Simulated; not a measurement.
# CH₆AlBOSi: a spread of methods and bases

How do the results and run time of CH₆AlBOSi respond when the settings are drawn wide?

Computed with an electronic-structure code, Gaussian basis. Level: the settings change from run to run.

## 1. The relaxed structure

An earlier PBE0-D4 in a triple-zeta def2 set relaxation fixed the geometry.

SMILES `C[Si]1(O)[BH][AlH]1`, 11 atoms, charge 0, spin multiplicity 1.

Atoms are counted from 1 here; the program's logs count them from 0.

Bond lengths: C1–Si2 1.878 Å, C1–H6 1.093 Å, C1–H7 1.093 Å, C1–H8 1.100 Å, Si2–O3 1.646 Å, Si2–B4 1.843 Å, Si2–Al5 2.717 Å, O3–H9 0.960 Å, B4–Al5 1.960 Å, B4–H10 1.189 Å, Al5–H11 1.589 Å. Angles: Si2–C1–H6 109.7°, Si2–C1–H7 109.7°, Si2–C1–H8 115.9°, H6–C1–H7 108.1°, H6–C1–H8 106.6°, H7–C1–H8 106.6°, C1–Si2–O3 102.9°, C1–Si2–B4 124.0°, C1–Si2–Al5 77.8°, O3–Si2–B4 133.1°, O3–Si2–Al5 179.3°, B4–Si2–Al5 46.1°, Si2–O3–H9 115.2°, Si2–B4–Al5 91.1°, Si2–B4–H10 135.7°, Al5–B4–H10 133.1°, Si2–Al5–B4 42.7°, Si2–Al5–H11 133.4° and more.

## 2. B97/STO-3G

Options: multiplicity 3, atoms shaken by 0.08 Å, high accuracy, the search for lower states set to off.

The input, in.yaml:

```yaml
crystal:
  periodic: [false, false, false]
  atoms:
    - {symbol: C, position_ang: [-1.174551, -0.313838, 0.596362]}
    - {symbol: Si, position_ang: [0.754064, 0.217920, 0.343097]}
    - {symbol: O, position_ang: [1.126953, 0.816247, 1.996947]}
    - {symbol: B, position_ang: [1.508403, 0.396017, -0.998222]}
    - {symbol: Al, position_ang: [-0.197768, -0.230357, -2.108484]}
    - {symbol: H, position_ang: [-1.222332, -1.103133, 1.340706]}
    - {symbol: H, position_ang: [-1.860592, 0.379919, 1.169859]}
    - {symbol: H, position_ang: [-1.695170, -0.519024, -0.312089]}
    - {symbol: H, position_ang: [2.064457, 0.682431, 1.990172]}
    - {symbol: H, position_ang: [2.492716, 0.697971, -1.562968]}
    - {symbol: H, position_ang: [-1.561543, -0.921832, -2.752157]}
basis:
  gaussian: {orbitals: STO-3G}
magnetization: {spin_polarized: true, initial_magnetization: 2}
hamiltonian: {xc: {name: B97}}
accuracy: high
scf: {lower_state_search: off}
output: {forces: true}
```

Run with:

```bash
$ dft run in.yaml --threads 4 --pin off --events-out ev --progress --plain --max-ram 10444MiB
```

What it wrote, shortened:

```text
Functional definition: B97
  name "B97"
  cite "Becke, J. Chem. Phys. 107, 8554 (1997) doi:10.1063/1.475007"
[...]
      + integral(e_c_pw_opposite_spin*poly(b97_u_opposite, cos0, cos1, cos2))
[...]
831 factors; integrals over basis functions are off by at most 1.2e-8 eV
[...]
mean field -18101.23060651 eV, -665.2079553343 hartree, gradient 2.7e-8 eV, S^2 2.006558; 0 other end points of the search recorded, 0 dependent functions left out
[...]
reference -18101.23060833 eV, -665.2079554014 hartree; 27, 25 occupied and 12, 14 virtual orbitals, 831 factors
Total energy: -18101.23060833 eV, -665.2079554014 hartree
Atom 0 at    -1.174551    -0.313838     0.596362 Å, force     1.494450     2.183670     2.553746 eV/Å
Atom 1 at     0.754064     0.217920     0.343097 Å, force    -6.721718    -1.485020    13.643454 eV/Å
Atom 2 at     1.126953     0.816247     1.996947 Å, force    -5.522679     0.224521    -1.376983 eV/Å
Atom 3 at     1.508403     0.396017    -0.998222 Å, force     4.409259    -0.155654   -10.935822 eV/Å
Atom 4 at    -0.197768    -0.230357    -2.108484 Å, force    -0.297200     2.210322    -3.242445 eV/Å
Atom 5 at    -1.222332    -1.103133     1.340706 Å, force     0.227456    -1.510450    -0.542329 eV/Å
Atom 6 at    -1.860592     0.379919     1.169859 Å, force     1.191607     0.542113    -1.070959 eV/Å
Atom 7 at    -1.695170    -0.519024    -0.312089 Å, force    -0.735967    -0.950770    -1.074570 eV/Å
Atom 8 at     2.064457     0.682431     1.990172 Å, force     5.053257    -0.257463     0.102880 eV/Å
Atom 9 at     2.492716     0.697971    -1.562968 Å, force    -0.434779    -0.294905     0.303712 eV/Å
Atom 10 at    -1.561543    -0.921832    -2.752157 Å, force     1.336314    -0.506364     1.639316 eV/Å
Dipole moment:     0.036397    -0.203519     0.085974 e Å
Checks for a lower state left out: stability, starts, cluster_reference, orbital_swaps, neighbouring_geometries, increment
```

Wall time 10 s (4 threads, shared host); peak memory 0.28 GiB.

Largest force 15.282 eV/Å, dipole 1.08 D, ⟨S²⟩ 2.007.

## 3. BLYP/cc-pVDZ

This run has unrestricted orbitals, atoms shaken by 0.15 Å, D4 dispersion.

The input, in.yaml:

```yaml
crystal:
  periodic: [false, false, false]
  atoms:
    - {symbol: C, position_ang: [-1.078956, -0.317520, 0.615531]}
    - {symbol: Si, position_ang: [0.800639, 0.326386, 0.849258]}
    - {symbol: O, position_ang: [1.298170, 0.631888, 2.080565]}
    - {symbol: B, position_ang: [1.311322, 0.411766, -1.431037]}
    - {symbol: Al, position_ang: [-0.185951, -0.336147, -2.271559]}
    - {symbol: H, position_ang: [-1.308940, -1.564504, 1.306339]}
    - {symbol: H, position_ang: [-1.964642, 0.504004, 0.863010]}
    - {symbol: H, position_ang: [-1.633940, -0.443315, -0.142749]}
    - {symbol: H, position_ang: [1.979370, 0.875308, 1.996084]}
    - {symbol: H, position_ang: [2.590437, 0.888019, -1.570418]}
    - {symbol: H, position_ang: [-1.334552, -0.615355, -2.864990]}
basis:
  gaussian: {orbitals: cc-pVDZ}
magnetization: {spin_polarized: true, initial_magnetization: 0}
hamiltonian: {xc: {name: BLYP}, dispersion: d4}
output: {forces: true}
```

The command is unchanged.

What it wrote, shortened:

```text
Functional definition: BLYP
  name "BLYP"
  cite "Becke, Phys. Rev. A 38, 3098 (1988) doi:10.1103/PhysRevA.38.3098"
  cite "Lee, Yang & Parr, Phys. Rev. B 37, 785 (1988) doi:10.1103/PhysRevB.37.785"
[...]
1308 factors; their error is unknown
[...]
mean field -18319.41353259 eV, -673.2260299783 hartree, gradient 2.8e-5 eV, S^2 0.000000; 4 other end points of the search recorded, 0 dependent functions left out
[...]
reference -18319.41391311 eV, -673.2260439620 hartree; 26, 26 occupied and 82, 82 virtual orbitals, 1308 factors
Total energy: -18320.09218466 eV, -673.2509699819 hartree
Atom 0 at    -1.078956    -0.317520     0.615531 Å, force     2.227274     0.270331     9.782002 eV/Å
Atom 1 at     0.800639     0.326386     0.849258 Å, force   -10.247393    -6.132267   -24.828754 eV/Å
Atom 2 at     1.298170     0.631888     2.080565 Å, force   -20.239224    -5.163060    22.045389 eV/Å
Atom 3 at     1.311322     0.411766    -1.431037 Å, force     3.847251     1.853026     3.197934 eV/Å
Atom 4 at    -0.185951    -0.336147    -2.271559 Å, force     3.824129     0.632936     2.362349 eV/Å
Atom 5 at    -1.308940    -1.564504     1.306339 Å, force     0.297467     3.419049    -1.404558 eV/Å
Atom 6 at    -1.964642     0.504004     0.863010 Å, force     1.743012    -1.241519     1.291204 eV/Å
Atom 7 at    -1.633940    -0.443315    -0.142749 Å, force    -3.197431    -1.979374    -8.078567 eV/Å
Atom 8 at     1.979370     0.875308     1.996084 Å, force    28.959438    10.482052    -1.642800 eV/Å
Atom 9 at     2.590437     0.888019    -1.570418 Å, force    -2.096742    -0.837549    -0.088748 eV/Å
Atom 10 at    -1.334552    -0.615355    -2.864990 Å, force    -5.117781    -1.303624    -2.635451 eV/Å
Dipole moment:    -0.133681     0.016394     0.442152 e Å
```

It took 3.5 s on 4 threads, shared host.

Largest force 30.842 eV/Å, dipole 2.22 D, ⟨S²⟩ 0.000.

## 4. B97M-V/aug-pcseg-2

This run has coordinates scaled by 0.92.

The input, in.yaml:

```yaml
crystal:
  periodic: [false, false, false]
  atoms:
    - {symbol: C, position_ang: [-1.081807, -0.295326, 0.647114]}
    - {symbol: Si, position_ang: [0.549662, 0.227724, 0.424747]}
    - {symbol: O, position_ang: [0.999538, 0.540448, 1.836796]}
    - {symbol: B, position_ang: [1.319683, 0.315662, -1.083810]}
    - {symbol: Al, position_ang: [-0.162749, -0.284375, -1.915886]}
    - {symbol: H, position_ang: [-1.101186, -1.095055, 1.256474]}
    - {symbol: H, position_ang: [-1.617470, 0.438342, 1.078465]}
    - {symbol: H, position_ang: [-1.579754, -0.560271, -0.192780]}
    - {symbol: H, position_ang: [1.831403, 0.828441, 1.911090]}
    - {symbol: H, position_ang: [2.311009, 0.607817, -1.441159]}
    - {symbol: H, position_ang: [-1.408162, -0.775940, -2.502100]}
basis:
  gaussian: {orbitals: aug-pcseg-2}
hamiltonian: {xc: {name: B97M-V}}
output: {forces: true}
```

The command is unchanged.

What it wrote, shortened:

```text
Functional definition: B97M-V
  name "B97M-V"
  cite "Mardirossian & Head-Gordon, J. Chem. Phys. 142, 074111 (2015) doi:10.1063/1.4907719"
  cite "Becke, J. Chem. Phys. 107, 8554 (1997) doi:10.1063/1.475007"
  cite "Vydrov & Van Voorhis, J. Chem. Phys. 133, 244103 (2010) doi:10.1063/1.3521275"
  # Of w^i u^j: cxij and so on, Table III.
[...]
  gx(w, u) = cx00 + cx01*u + cx02*u^2 + (cx10 + cx11*u)*w
  gss(w, u) = css00 + css02*u^2 + css10*w + (css32*w^3 + css42*w^4)*u^2
  gos(w, u) = cos00 + cos01*u + cos03*u^3 + cos10*w + cos32*w^3*u^2
[...]
      + integral(e_c_pw_mod_opposite_spin*gos(b97_w_opposite, b97_u_opposite)) + vv10(b, c)
1607 factors; their error is unknown
[...]
mean field -18328.44015415 eV, -673.5577522022 hartree, gradient 3.1e-5 eV, S^2 0.000000; 0 other end points of the search recorded, 0 dependent functions left out
[...]
Atom 1 at     0.549662     0.227724     0.424747 Å, force    -0.297659    -0.290854    -1.680892 eV/Å
Atom 2 at     0.999538     0.540448     1.836796 Å, force    -2.459445    -0.299233     4.620749 eV/Å
Atom 3 at     1.319683     0.315662    -1.083810 Å, force     1.864596     0.463488    -1.543447 eV/Å
Atom 4 at    -0.162749    -0.284375    -1.915886 Å, force    -0.669383    -0.351180    -1.065235 eV/Å
Atom 5 at    -1.101186    -1.095055     1.256474 Å, force    -0.145924    -2.778175     2.135475 eV/Å
Atom 6 at    -1.617470     0.438342     1.078465 Å, force    -1.923022     2.506549     1.522426 eV/Å
Atom 7 at    -1.579754    -0.560271    -0.192780 Å, force    -1.859796    -0.924596    -2.573246 eV/Å
Atom 8 at     1.831403     0.828441     1.911090 Å, force     4.610701     1.646971     0.850733 eV/Å
Atom 9 at     2.311009     0.607817    -1.441159 Å, force     2.516602     0.740754    -0.919929 eV/Å
Atom 10 at    -1.408162    -0.775940    -2.502100 Å, force    -1.715552    -0.680923    -0.845628 eV/Å
Dipole moment:    -0.276522    -0.073363     0.181598 e Å
```

Wall time 21 s (4 threads, shared host); peak memory 0.72 GiB.

Largest force 5.243 eV/Å, dipole 1.63 D.

## 5. PBE/pcseg-2

Options: multiplicity 3, density fitting with cc-pVTZ-jkfit, a point charge of 0.50 e beside it, D3(BJ) dispersion.

The input, in.yaml:

```yaml
crystal:
  periodic: [false, false, false]
  atoms:
    - {symbol: C, position_ang: [-1.175877, -0.321006, 0.703385]}
    - {symbol: Si, position_ang: [0.597459, 0.247526, 0.461682]}
    - {symbol: O, position_ang: [1.086454, 0.587444, 1.996518]}
    - {symbol: B, position_ang: [1.434438, 0.343111, -1.178055]}
    - {symbol: Al, position_ang: [-0.176901, -0.309103, -2.082485]}
    - {symbol: H, position_ang: [-1.196941, -1.190277, 1.365733]}
    - {symbol: H, position_ang: [-1.758119, 0.476459, 1.172244]}
    - {symbol: H, position_ang: [-1.717124, -0.608990, -0.209543]}
    - {symbol: H, position_ang: [1.990655, 0.900479, 2.077272]}
    - {symbol: H, position_ang: [2.511967, 0.660671, -1.566478]}
    - {symbol: H, position_ang: [-1.530611, -0.843413, -2.719674]}
basis:
  gaussian: {orbitals: pcseg-2, fitting: {mean_field: cc-pVTZ-jkfit}, point_charges: [{charge: 0.50, position_ang: [6.964, -0.936, 0.818]}]}
magnetization: {spin_polarized: true, initial_magnetization: 2}
hamiltonian: {xc: {name: PBE}, dispersion: d3bj}
```

Launched as before.

What it wrote, shortened:

```text
Functional definition: PBE
  name "PBE"
  cite "Perdew, Burke & Ernzerhof, Phys. Rev. Lett. 77, 3865 (1996) doi:10.1103/PhysRevLett.77.3865"
  parent pbe
[...]
659 factors; integrals over basis functions are off by at most 8.3e-1 eV
[...]
mean field -18319.51700117 eV, -673.2298323784 hartree, gradient 3.1e-6 eV, S^2 2.006095; 6 other end points of the search recorded, 0 dependent functions left out
reference -18319.51706750 eV, -673.2298348160 hartree; 27, 25 occupied and 215, 217 virtual orbitals, 659 factors
Total energy: -18319.76283910 eV, -673.2388667555 hartree
```

Wall time 22 s (4 threads, shared host); peak memory 0.58 GiB.

⟨S²⟩ 2.006.

(Continued in part 2 of 2.)
